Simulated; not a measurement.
# F₂H₂NOTa: inputs that go wrong

Aim: try 3 inputs for F₂H₂NOTa as typed, read how each ends, and find what has to change.

Program: an electronic-structure code, Gaussian basis. Level of theory: the settings change from run to run. These are calculated values, not measurements.

## Step 1: The molecule

An earlier PBE0-D4 in a triple-zeta def2 set relaxation fixed the geometry. Ta takes a core potential in def2 sets; no spin-orbit term is included.

SMILES `[NH2][Ta](=[O])([F])[F]`, 7 atoms, charge 0, spin multiplicity 1.

Atoms are counted from 1 here; the program's logs count them from 0.

Bond lengths: N1–Ta2 1.960 Å, N1–H6 1.009 Å, N1–H7 1.011 Å, Ta2–O3 1.712 Å, Ta2–F4 1.883 Å, Ta2–F5 1.883 Å. Angles: Ta2–N1–H6 124.6°, Ta2–N1–H7 124.8°, H6–N1–H7 110.6°, N1–Ta2–O3 104.1°, N1–Ta2–F4 110.7°, N1–Ta2–F5 110.7°, O3–Ta2–F4 110.3°, O3–Ta2–F5 110.3°, F4–Ta2–F5 110.5°.

As a file:

```xyz
7
F2H2NOTa
N    -0.8832    0.6052    0.5240
Ta    0.5645   -0.3983   -0.3366
O     0.2280   -2.0317    0.0510
F     0.5304   -0.1499   -2.2033
F     2.2368    0.1083    0.3663
H    -1.6288    0.1884    1.0611
H    -0.9867    1.6100    0.4918
```

## Step 2: Try 1

in.yaml reads:

```yaml
crystal:
  periodic: [false, false, false]
  atoms:
    - {symbol: N, position_ang: [-0.722328, 0.704782, 0.408869]}
    - {symbol: Ta, position_ang: [0.471617, -0.671148, -0.262739]}
    - {symbol: O, position_ang: [0.130973, -1.918541, 0.195292]}
    - {symbol: F, position_ang: [0.872878, -0.369939, -2.030638]}
    - {symbol: F, position_ang: [2.192396, 0.001194, 0.332978]}
    - {symbol: H, position_ang: [-1.695361, 0.298991, 1.121402]}
    - {symbol: H, position_ang: [-0.820290, 1.622628, 0.467145]}
basis:
  gaussian: {orbitals: def2-mTZVP}
magnetization: {spin_polarized: true, initial_magnetization: 3}
hamiltonian: {xc: {name: r2SCAN50}}
output: {forces: true}
```

On the command line:

```console
$ dft run in.yaml --threads 4 --pin off --events-out ev --progress --plain --max-ram 10444MiB
```

What it wrote:

```text
Error: a molecule whose nuclei and cores have a total charge of 48 cannot have a net charge of 0 together with 3 unpaired electrons
```

Wall time 0.06 s (4 threads of Arm Neoverse V1, shared host).

Diagnosis: Refused before any calculation. The number of unpaired electrons doesn't fit the electron count. Its coordinates are also moved off the relaxed structure (shortest distance 0.92 Å, against 1.01 Å), and have to be restored too. To mend it, make charge and initial_magnetization agree: an even electron count takes an even number of unpaired electrons.

## Step 3: Try 2

in.yaml reads:

```yaml
crystal:
  periodic: [false, false, false]
  atoms:
    - {symbol: N, position_ang: [-0.883191, 0.605158, 0.524020]}
    - {symbol: Ta, position_ang: [0.564495, -0.398260, -0.336620]}
    - {symbol: O, position_ang: [0.830437, -0.149877, -1.903312]}
    - {symbol: F, position_ang: [0.530437, -0.149877, -2.203312]}
    - {symbol: F, position_ang: [2.236846, 0.108263, 0.366253]}
    - {symbol: H, position_ang: [-1.628759, 0.188392, 1.061093]}
    - {symbol: H, position_ang: [-0.986712, 1.609985, 0.491815]}
basis:
  gaussian: {orbitals: def2-TZVP}
hamiltonian: {xc: {name: wB97X-V}}
output: {forces: true}
```

The command is unchanged.

What it wrote, shortened:

```text
Functional definition: wB97X-V
  name "wB97X-V"
  cite "Mardirossian & Head-Gordon, Phys. Chem. Chem. Phys. 16, 9904 (2014) doi:10.1039/C3CP54374A"
  cite "Becke, J. Chem. Phys. 107, 8554 (1997) doi:10.1063/1.475007"
  cite "Vydrov & Van Voorhis, J. Chem. Phys. 133, 244103 (2010) doi:10.1063/1.3521275"
[...]
      + integral(e_c_pw_opposite_spin*poly(b97_u_opposite, cos0, cos1)) + vv10(b, c)
1067 factors; their error is unknown
233 factors; integrals over basis functions are off by at most 7.0e-6 eV
[...]
mean field -10219.43972144 eV, -375.5574827778 hartree, gradient 5.5e-5 eV, S^2 0.000000; 0 other end points of the search recorded, 0 dependent functions left out
[...]
reference -10219.43971893 eV, -375.5574826856 hartree; 24, 24 occupied and 152, 152 virtual orbitals, 1067 factors
Total energy: -10219.43971893 eV, -375.5574826856 hartree
Atom 0 at    -0.883191     0.605158     0.524020 Å, force    -1.228547     0.493918     0.404098 eV/Å
Atom 1 at     0.564495    -0.398260    -0.336620 Å, force     0.557989    -4.488934    30.409200 eV/Å
Atom 2 at     0.830437    -0.149877    -1.903312 Å, force  1586.705074    -2.484391  1592.090101 eV/Å
Atom 3 at     0.530437    -0.149877    -2.203312 Å, force -1588.044422     6.157699 -1623.930150 eV/Å
Atom 4 at     2.236846     0.108263     0.366253 Å, force     2.439455     0.378240     0.726209 eV/Å
Atom 5 at    -1.628759     0.188392     1.061093 Å, force    -0.196867     0.073722     0.270493 eV/Å
Atom 6 at    -0.986712     1.609985     0.491815 Å, force    -0.232682    -0.130254     0.030049 eV/Å
Dipole moment:    -0.563494     0.082643    -1.096304 e Å
```

Wall time 12 s (4 threads of Arm Neoverse V1, shared host); peak memory 0.51 GiB.

**Diagnosis.** The run converged, but a converged run isn't a right one. One atom was put on top of another. The shortest distance is 0.42 Å (O3–F4), against 1.01 Å in the relaxed molecule. Its energy is no property of the relaxed molecule. Fix: restore the atom's position.

## Step 4: Try 3

in.yaml reads:

```yaml
crystal:
  periodic: [false, false, false]
  atoms:
    - {symbol: N, position_ang: [-1.668990, 1.143583, 0.990255]}
    - {symbol: Ta, position_ang: [1.066742, -0.752603, -0.636119]}
    - {symbol: O, position_ang: [0.430828, -3.839281, 0.096283]}
    - {symbol: F, position_ang: [1.002381, -0.283226, -4.163658]}
    - {symbol: F, position_ang: [4.227028, 0.204588, 0.692119]}
    - {symbol: H, position_ang: [-3.077909, 0.356009, 2.005176]}
    - {symbol: H, position_ang: [-1.864616, 3.042431, 0.929397]}
basis:
  gaussian: {orbitals: def2-SVPD}
total_charge: -1
magnetization: {spin_polarized: true, initial_magnetization: 1}
hamiltonian: {xc: {name: r2SCAN0}}
scf: {lower_state_search: off}
output: {forces: true}
```

The command is unchanged.

What it wrote, shortened:

```text
Functional definition: r2SCAN0
  name "r2SCAN0"
  cite "Bursch, Neugebauer, Ehlert & Grimme, J. Chem. Phys. 156, 134105 (2022) doi:10.1063/5.0086040"
  cite "Furness, Kaplan, Ning, Perdew & Sun, J. Phys. Chem. Lett. 11, 8208 (2020) doi:10.1021/acs.jpclett.0c02405"
  cite "Furness, Kaplan, Ning, Perdew & Sun, J. Phys. Chem. Lett. 11, 9248 (2020) doi:10.1021/acs.jpclett.0c03077"
  parent r2scan
[...]
1205 factors; their error is unknown
[...]
mean field -10525.27445160 eV, -386.7967018091 hartree, gradient 2.3e-6 eV, S^2 4.723912; 0 other end points of the search recorded, 0 dependent functions left out
[...]
reference -10525.27447370 eV, -386.7967026212 hartree; 25, 24 occupied and 115, 116 virtual orbitals, 1205 factors
Total energy: -10525.27447370 eV, -386.7967026212 hartree
Atom 0 at    -1.668990     1.143583     0.990255 Å, force    -1.084872     0.747953     0.645413 eV/Å
Atom 1 at     1.066742    -0.752603    -0.636119 Å, force     0.833155    -0.665951    -0.486344 eV/Å
Atom 2 at     0.430828    -3.839281     0.096283 Å, force     0.197845     1.238474    -0.255807 eV/Å
Atom 3 at     1.002381    -0.283226    -4.163658 Å, force    -0.059280    -0.139415     1.250547 eV/Å
Atom 4 at     4.227028     0.204588     0.692119 Å, force    -1.155065    -0.305189    -0.399482 eV/Å
Atom 5 at    -3.077909     0.356009     2.005176 Å, force     1.163548     0.735449    -0.846709 eV/Å
Atom 6 at    -1.864616     3.042431     0.929397 Å, force     0.104670    -1.611321     0.092381 eV/Å
Dipole moment:    -1.965430     0.072518     1.297950 e Å
Checks for a lower state left out: stability, starts, cluster_reference, orbital_swaps, neighbouring_geometries, increment
```

Run time: 30 s. Hardware: 4 threads of Arm Neoverse V1, shared host; peak memory 0.6 GiB.

What is wrong: The run converged, but a converged run isn't a right one. The coordinates are in bohr but typed as ångström. The shortest distance is 1.91 Å (N1–H6), against 1.01 Å in the relaxed molecule. It also asks for charge -1 and multiplicity 2, another species or state than the molecule above. Its energy is no property of the relaxed molecule. Cure: take the coordinates from the file in ångström, and set charge and spin to those of the species named.

## Step 5: Summary

| try | level | ended | cause | time |
| --- | --- | --- | --- | --- |
| 1 | r2SCAN50/def2-mTZVP | refused | the number of unpaired electrons doesn't fit the electron count | 0.06 s |
| 2 | wB97X-V/def2-TZVP | converged | one atom was put on top of another | 12 s |
| 3 | r2SCAN0/def2-SVPD | converged | the coordinates are in bohr but typed as ångström | 30 s |

**Reading.** 1 refused, 2 converged. A refusal costs next to no computing time. The dangerous case is the input that converges on a wrong geometry, charge, spin, basis or grid: often only a look at the input shows it.
